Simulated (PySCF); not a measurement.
**Fm⁷⁰⁺, Fm⁷¹⁺: ionisation energy in even-tempered 17s11p7d4f4g**

Wanted: the ionisation energy of fermium, up a ladder of methods.

Program: PySCF 2.14.0. Level of theory: unrestricted determinants in a Gaussian basis, no spin-orbit coupling in the energies. These are calculated values, not measurements, unless marked.

## Step 1: The atom as given

| Property | Result |
| --- | --- |
| Element | fermium (Z = 100) |
| Basis | an uncontracted even-tempered set (17 s from 13 bohr⁻², ratio 2.5; 11 p from 17 bohr⁻², ratio 2.5; 7 d from 30 bohr⁻², ratio 2.5; 4 f from 73 bohr⁻², ratio 2.7; 4 g from 110 bohr⁻², ratio 2.7) |
| Hamiltonian | no relativity, point nucleus |
| State 1 | Fm⁷⁰⁺: [Ar] 3d10 4s2, closed-shell 1S |
| State 2 | Fm⁷¹⁺: [Ar] 3d10 4s1, 2S determinant |
| Methods | UHF, LDA, PBE, PBE0, r2SCAN, r2SCANh, BP86, MP2 |
| Core shells frozen in the correlated runs | outer shells: [Ne] (for Fm⁷⁰⁺) |

Outer shells as boxes (Hund's rule):

Fm70+ [Ar] 3d10 4s2
```
[Ar] core
3d [↑↓][↑↓][↑↓][↑↓][↑↓]
4s [↑↓]
```

Fm71+ [Ar] 3d10 4s1
```
[Ar] core
3d [↑↓][↑↓][↑↓][↑↓][↑↓]
4s [↑ ]
```

The runs were made by one driver on top of PySCF. The scripts below sum up each run's settings (the driver also hands on starting orbitals that pick excited configurations, and frozen orbitals as a list rather than a count), and the logs come from the driver's own runs. The driver starts from symmetry-adapted Hartree-Fock orbitals, holds the occupation by maximum overlap and uses a logarithmic radial grid for functionals, so a plain start would take other cycles.

The integrals over 149 functions and the set-up took 1.1 s of CPU time.

## Step 2: Fm⁷⁰⁺: the ladder of methods

**UHF**

input.py reads:

```python
from pyscf import gto, scf, dft, mp, cc
mol = gto.M(atom="Fm 0 0 0", charge=70, spin=0, symmetry="D2h",
            basis=gto.etbs([(0, 17, 13, 2.5), (1, 11, 17, 2.5), (2, 7, 30, 2.5), (3, 4, 73, 2.7), (4, 4, 110, 2.7)]))
mf = scf.UHF(mol)
mf.irrep_nelec = {'Ag': (6, 6), 'B1g': (1, 1), 'B2g': (1, 1), 'B3g': (1, 1), 'B1u': (2, 2), 'B2u': (2, 2), 'B3u': (2, 2)}
mf.kernel()
```

The program printed:

```text
damping factor = 0
level_shift factor = 0
DIIS = <class 'pyscf.scf.diis.CDIIS'>
diis_start_cycle = 1
diis_space = 10
diis_damp = 0
SCF conv_tol = 1e-09
SCF conv_tol_grad = None
number electrons alpha = 15  beta = 15
cycle= 1 E= -26783.817262771  delta_E= 2.18e-11  |g|= 5.09e-07  |ddm|= 8.9e-07
converged SCF energy = -26783.817262771  <S^2> = -2.3092639e-14  2S+1 = 1
```

It used 20 s of CPU time after the integrals (shared host).

The occupied shells:

| shell | electrons | mean orbital energy (eV) | spread (eV) | rms radius (bohr) |
| --- | --- | --- | --- | --- |
| 1s | 2 | -124844.1 | 0 | 0.0175 |
| 2s | 2 | -25936.5 | 0 | 0.0680 |
| 2p | 6 | -25298.7 | 0 | 0.0582 |
| 3s | 2 | -9867.2 | 0 | 0.162 |
| 3p | 6 | -9563.9 | 0 | 0.154 |
| 3d | 10 | -9028.3 | 0 | 0.133 |
| 4s | 2 | -5066.1 | 0 | 0.312 |

⟨S²⟩ = 0.000, ⟨L²⟩ = 0.00.

Spin-orbit constants on these orbitals (cm⁻¹; bare nucleus, screened nucleus, mean field): 3p 3633000, 3560000, 3517000; 3d 873000, 785700, 776500.

A non-relativistic calculation at this Z misses sizeable relativistic shifts. The p, d and f levels are scalar averages; spin-orbit coupling splits them strongly at this Z.

**LDA**

input.py, as changed from the run before:

```diff
@@ -3,3 +3,3 @@
             basis=gto.etbs([(0, 17, 13, 2.5), (1, 11, 17, 2.5), (2, 7, 30, 2.5), (3, 4, 73, 2.7), (4, 4, 110, 2.7)]))
-mf = scf.UHF(mol)
+mf = dft.UKS(mol, xc="LDA,VWN")
 mf.irrep_nelec = {'Ag': (6, 6), 'B1g': (1, 1), 'B2g': (1, 1), 'B3g': (1, 1), 'B1u': (2, 2), 'B2u': (2, 2), 'B3u': (2, 2)}
```

The program printed:

```text
damping factor = 0
level_shift factor = 0
DIIS = <class 'pyscf.scf.diis.CDIIS'>
diis_start_cycle = 1
diis_space = 10
diis_damp = 0
SCF conv_tol = 1e-09
SCF conv_tol_grad = None
number electrons alpha = 15  beta = 15
XC functionals = LDA,VWN
    P. A. M. Dirac.,  Math. Proc. Cambridge Philos. Soc. 26, 376 (1930)
    F. Bloch.,  Z. Phys. 57, 545 (1929)
    S. H. Vosko, L. Wilk, and M. Nusair.,  Can. J. Phys. 58, 1200 (1980)
cycle= 1 E= -26771.9839255284  delta_E= -0.0208  |g|= 0.067  |ddm|= 0.0632
cycle= 2 E= -26771.9839355784  delta_E= -1.01e-05  |g|= 0.00781  |ddm|= 0.00305
cycle= 3 E= -26771.9839357642  delta_E= -1.86e-07  |g|= 0.000227  |ddm|= 0.000296
cycle= 4 E= -26771.9839357644  delta_E= -1.49e-10  |g|= 3.76e-07  |ddm|= 7.49e-06
converged SCF energy = -26771.9839357644  <S^2> = -1.9539925e-14  2S+1 = 1
```

CPU time 1.5 s on a shared host, the integrals not counted.

**PBE**

input.py reads:

```python
from pyscf import gto, scf, dft, mp, cc
mol = gto.M(atom="Fm 0 0 0", charge=70, spin=0, symmetry="D2h",
            basis=gto.etbs([(0, 17, 13, 2.5), (1, 11, 17, 2.5), (2, 7, 30, 2.5), (3, 4, 73, 2.7), (4, 4, 110, 2.7)]))
mf = dft.UKS(mol, xc="PBE")
mf.irrep_nelec = {'Ag': (6, 6), 'B1g': (1, 1), 'B2g': (1, 1), 'B3g': (1, 1), 'B1u': (2, 2), 'B2u': (2, 2), 'B3u': (2, 2)}
mf.kernel()
```

The program printed:

```text
damping factor = 0
level_shift factor = 0
DIIS = <class 'pyscf.scf.diis.CDIIS'>
diis_start_cycle = 1
diis_space = 10
diis_damp = 0
SCF conv_tol = 1e-09
SCF conv_tol_grad = None
number electrons alpha = 15  beta = 15
XC functionals = PBE
    J. P. Perdew, K. Burke, and M. Ernzerhof.,  Phys. Rev. Lett. 77, 3865 (1996)
    J. P. Perdew, K. Burke, and M. Ernzerhof.,  Phys. Rev. Lett. 78, 1396 (1997)
    J. P. Perdew, K. Burke, and M. Ernzerhof.,  Phys. Rev. Lett. 77, 3865 (1996)
    J. P. Perdew, K. Burke, and M. Ernzerhof.,  Phys. Rev. Lett. 78, 1396 (1997)
cycle= 1 E= -26783.9673274201  delta_E= -0.0122  |g|= 0.014  |ddm|= 0.0754
cycle= 2 E= -26783.9673279447  delta_E= -5.25e-07  |g|= 0.00144  |ddm|= 0.00086
cycle= 3 E= -26783.967327952  delta_E= -7.28e-09  |g|= 0.000105  |ddm|= 6.53e-05
cycle= 4 E= -26783.9673279521  delta_E= -7.28e-11  |g|= 7.59e-07  |ddm|= 3.33e-06
converged SCF energy = -26783.9673279521  <S^2> = -2.8421709e-14  2S+1 = 1
```

It used 1.9 s of CPU time after the integrals (shared host).

**PBE0**

input.py reads:

```python
from pyscf import gto, scf, dft, mp, cc
mol = gto.M(atom="Fm 0 0 0", charge=70, spin=0, symmetry="D2h",
            basis=gto.etbs([(0, 17, 13, 2.5), (1, 11, 17, 2.5), (2, 7, 30, 2.5), (3, 4, 73, 2.7), (4, 4, 110, 2.7)]))
mf = dft.UKS(mol, xc="PBE0")
mf.irrep_nelec = {'Ag': (6, 6), 'B1g': (1, 1), 'B2g': (1, 1), 'B3g': (1, 1), 'B1u': (2, 2), 'B2u': (2, 2), 'B3u': (2, 2)}
mf.kernel()
```

The program printed:

```text
damping factor = 0
level_shift factor = 0
DIIS = <class 'pyscf.scf.diis.CDIIS'>
diis_start_cycle = 1
diis_space = 10
diis_damp = 0
SCF conv_tol = 1e-09
SCF conv_tol_grad = None
number electrons alpha = 15  beta = 15
XC functionals = PBE0
    C. Adamo and V. Barone.,  J. Chem. Phys. 110, 6158 (1999)
    M. Ernzerhof and G. E. Scuseria.,  J. Chem. Phys. 110, 5029 (1999)
cycle= 1 E= -26784.365716177  delta_E= -0.00676  |g|= 0.012  |ddm|= 0.0573
cycle= 2 E= -26784.3657164785  delta_E= -3.02e-07  |g|= 0.000799  |ddm|= 0.000792
cycle= 3 E= -26784.3657164807  delta_E= -2.18e-09  |g|= 8.27e-05  |ddm|= 3.37e-05
cycle= 4 E= -26784.3657164807  delta_E= -7.28e-12  |g|= 5.27e-07  |ddm|= 2.96e-06
converged SCF energy = -26784.3657164807  <S^2> = -2.1316282e-14  2S+1 = 1
```

It used 4.8 s of CPU time after the integrals (shared host).

**r2SCAN**

input.py reads:

```python
from pyscf import gto, scf, dft, mp, cc
mol = gto.M(atom="Fm 0 0 0", charge=70, spin=0, symmetry="D2h",
            basis=gto.etbs([(0, 17, 13, 2.5), (1, 11, 17, 2.5), (2, 7, 30, 2.5), (3, 4, 73, 2.7), (4, 4, 110, 2.7)]))
mf = dft.UKS(mol, xc="R2SCAN")
mf.irrep_nelec = {'Ag': (6, 6), 'B1g': (1, 1), 'B2g': (1, 1), 'B3g': (1, 1), 'B1u': (2, 2), 'B2u': (2, 2), 'B3u': (2, 2)}
mf.kernel()
```

The program printed:

```text
damping factor = 0
level_shift factor = 0
DIIS = <class 'pyscf.scf.diis.CDIIS'>
diis_start_cycle = 1
diis_space = 10
diis_damp = 0
SCF conv_tol = 1e-09
SCF conv_tol_grad = None
number electrons alpha = 15  beta = 15
XC functionals = R2SCAN
    J. W. Furness, A. D. Kaplan, J. Ning, J. P. Perdew, and J. Sun.,  J. Phys. Chem. Lett. 11, 8208-8215 (2020)
    J. W. Furness, A. D. Kaplan, J. Ning, J. P. Perdew, and J. Sun.,  J. Phys. Chem. Lett. 11, 9248-9248 (2020)
    J. W. Furness, A. D. Kaplan, J. Ning, J. P. Perdew, and J. Sun.,  J. Phys. Chem. Lett. 11, 8208-8215 (2020)
    J. W. Furness, A. D. Kaplan, J. Ning, J. P. Perdew, and J. Sun.,  J. Phys. Chem. Lett. 11, 9248-9248 (2020)
cycle= 1 E= -26784.8416540691  delta_E= -0.00598  |g|= 0.0218  |ddm|= 0.0276
cycle= 2 E= -26784.8416557181  delta_E= -1.65e-06  |g|= 0.00271  |ddm|= 0.00141
cycle= 3 E= -26784.8416557429  delta_E= -2.49e-08  |g|= 8.75e-05  |ddm|= 0.000111
cycle= 4 E= -26784.8416557429  delta_E= 2.55e-11  |g|= 5.9e-07  |ddm|= 2.35e-06
converged SCF energy = -26784.8416557429  <S^2> = -2.3092639e-14  2S+1 = 1
```

CPU time 4.9 s on a shared host, the integrals not counted.

**r2SCANh**

input.py reads:

```python
from pyscf import gto, scf, dft, mp, cc
mol = gto.M(atom="Fm 0 0 0", charge=70, spin=0, symmetry="D2h",
            basis=gto.etbs([(0, 17, 13, 2.5), (1, 11, 17, 2.5), (2, 7, 30, 2.5), (3, 4, 73, 2.7), (4, 4, 110, 2.7)]))
mf = dft.UKS(mol, xc="HYB_MGGA_XC_R2SCANH")
mf.irrep_nelec = {'Ag': (6, 6), 'B1g': (1, 1), 'B2g': (1, 1), 'B3g': (1, 1), 'B1u': (2, 2), 'B2u': (2, 2), 'B3u': (2, 2)}
mf.kernel()
```

The program printed:

```text
damping factor = 0
level_shift factor = 0
DIIS = <class 'pyscf.scf.diis.CDIIS'>
diis_start_cycle = 1
diis_space = 10
diis_damp = 0
SCF conv_tol = 1e-09
SCF conv_tol_grad = None
number electrons alpha = 15  beta = 15
XC functionals = HYB_MGGA_XC_R2SCANH
    M. Bursch, H. Neugebauer, S. Ehlert, and S. Grimme.,  J. Chem. Phys. 156, 134105 (2022)
cycle= 1 E= -26784.918179504  delta_E= -0.00484  |g|= 0.019  |ddm|= 0.0249
cycle= 2 E= -26784.918180736  delta_E= -1.23e-06  |g|= 0.00227  |ddm|= 0.00123
cycle= 3 E= -26784.9181807531  delta_E= -1.71e-08  |g|= 7.79e-05  |ddm|= 9.13e-05
cycle= 4 E= -26784.9181807531  delta_E= -2.91e-11  |g|= 5.51e-07  |ddm|= 2.27e-06
converged SCF energy = -26784.9181807531  <S^2> = -2.3092639e-14  2S+1 = 1
```

It used 7.8 s of CPU time after the integrals (shared host).

**BP86**

input.py reads:

```python
from pyscf import gto, scf, dft, mp, cc
mol = gto.M(atom="Fm 0 0 0", charge=70, spin=0, symmetry="D2h",
            basis=gto.etbs([(0, 17, 13, 2.5), (1, 11, 17, 2.5), (2, 7, 30, 2.5), (3, 4, 73, 2.7), (4, 4, 110, 2.7)]))
mf = dft.UKS(mol, xc="B88,P86")
mf.irrep_nelec = {'Ag': (6, 6), 'B1g': (1, 1), 'B2g': (1, 1), 'B3g': (1, 1), 'B1u': (2, 2), 'B2u': (2, 2), 'B3u': (2, 2)}
mf.kernel()
```

The program printed:

```text
damping factor = 0
level_shift factor = 0
DIIS = <class 'pyscf.scf.diis.CDIIS'>
diis_start_cycle = 1
diis_space = 10
diis_damp = 0
SCF conv_tol = 1e-09
SCF conv_tol_grad = None
number electrons alpha = 15  beta = 15
XC functionals = B88,P86
    A. D. Becke.,  Phys. Rev. A 38, 3098 (1988)
    J. P. Perdew.,  Phys. Rev. B 33, 8822 (1986)
cycle= 1 E= -26786.1373877059  delta_E= -0.0122  |g|= 0.0145  |ddm|= 0.0763
cycle= 2 E= -26786.1373879219  delta_E= -2.16e-07  |g|= 0.000381  |ddm|= 0.000581
cycle= 3 E= -26786.1373879221  delta_E= -1.89e-10  |g|= 4.24e-06  |ddm|= 7.77e-06
converged SCF energy = -26786.1373879221  <S^2> = -2.6645353e-14  2S+1 = 1
```

It used 1.6 s of CPU time after the integrals (shared host).

**MP2 (outer shells)**

input.py reads:

```python
from pyscf import gto, scf, dft, mp, cc
mol = gto.M(atom="Fm 0 0 0", charge=70, spin=0, symmetry="D2h",
            basis=gto.etbs([(0, 17, 13, 2.5), (1, 11, 17, 2.5), (2, 7, 30, 2.5), (3, 4, 73, 2.7), (4, 4, 110, 2.7)]))
mf = scf.UHF(mol)
mf.irrep_nelec = {'Ag': (6, 6), 'B1g': (1, 1), 'B2g': (1, 1), 'B3g': (1, 1), 'B1u': (2, 2), 'B2u': (2, 2), 'B3u': (2, 2)}
mf.kernel()
mp.UMP2(mf, frozen=5).kernel()
```

No log was kept for this step.

It used 4.7 s of CPU time after the integrals (shared host).

With 20 electrons correlated, the MP2 correlation energy is -1.00482 hartree (-0.31800 same spin, -0.68682 opposite spin); the SCS form gives -0.93018. Largest pairs of shells: 3d-3d -0.4147, 3p-3d -0.2257, 4s-4s -0.1102, 3d-4s -0.0833, 3p-3p -0.0636.

Radial density 4πr²ρ of Fm⁷⁰⁺ at UHF:

| r (bohr) | density |
| --- | --- |
| 0.000233 | 0.472 |
| 0.000392 | 1.29 |
| 0.000659 | 3.47 |
| 0.00111 | 8.97 |
| 0.00186 | 21.8 |
| 0.00314 | 47.9 |
| 0.00527 | 88.7 |
| 0.00887 | 125 |
| 0.0149 | 124 |
| 0.0251 | 127 |
| 0.0422 | 180 |
| 0.0710 | 149 |
| 0.119 | 159 |
| 0.201 | 52.5 |
| 0.338 | 9.37 |
| 0.568 | 0.151 |

(Continued in part 2 of 2.)
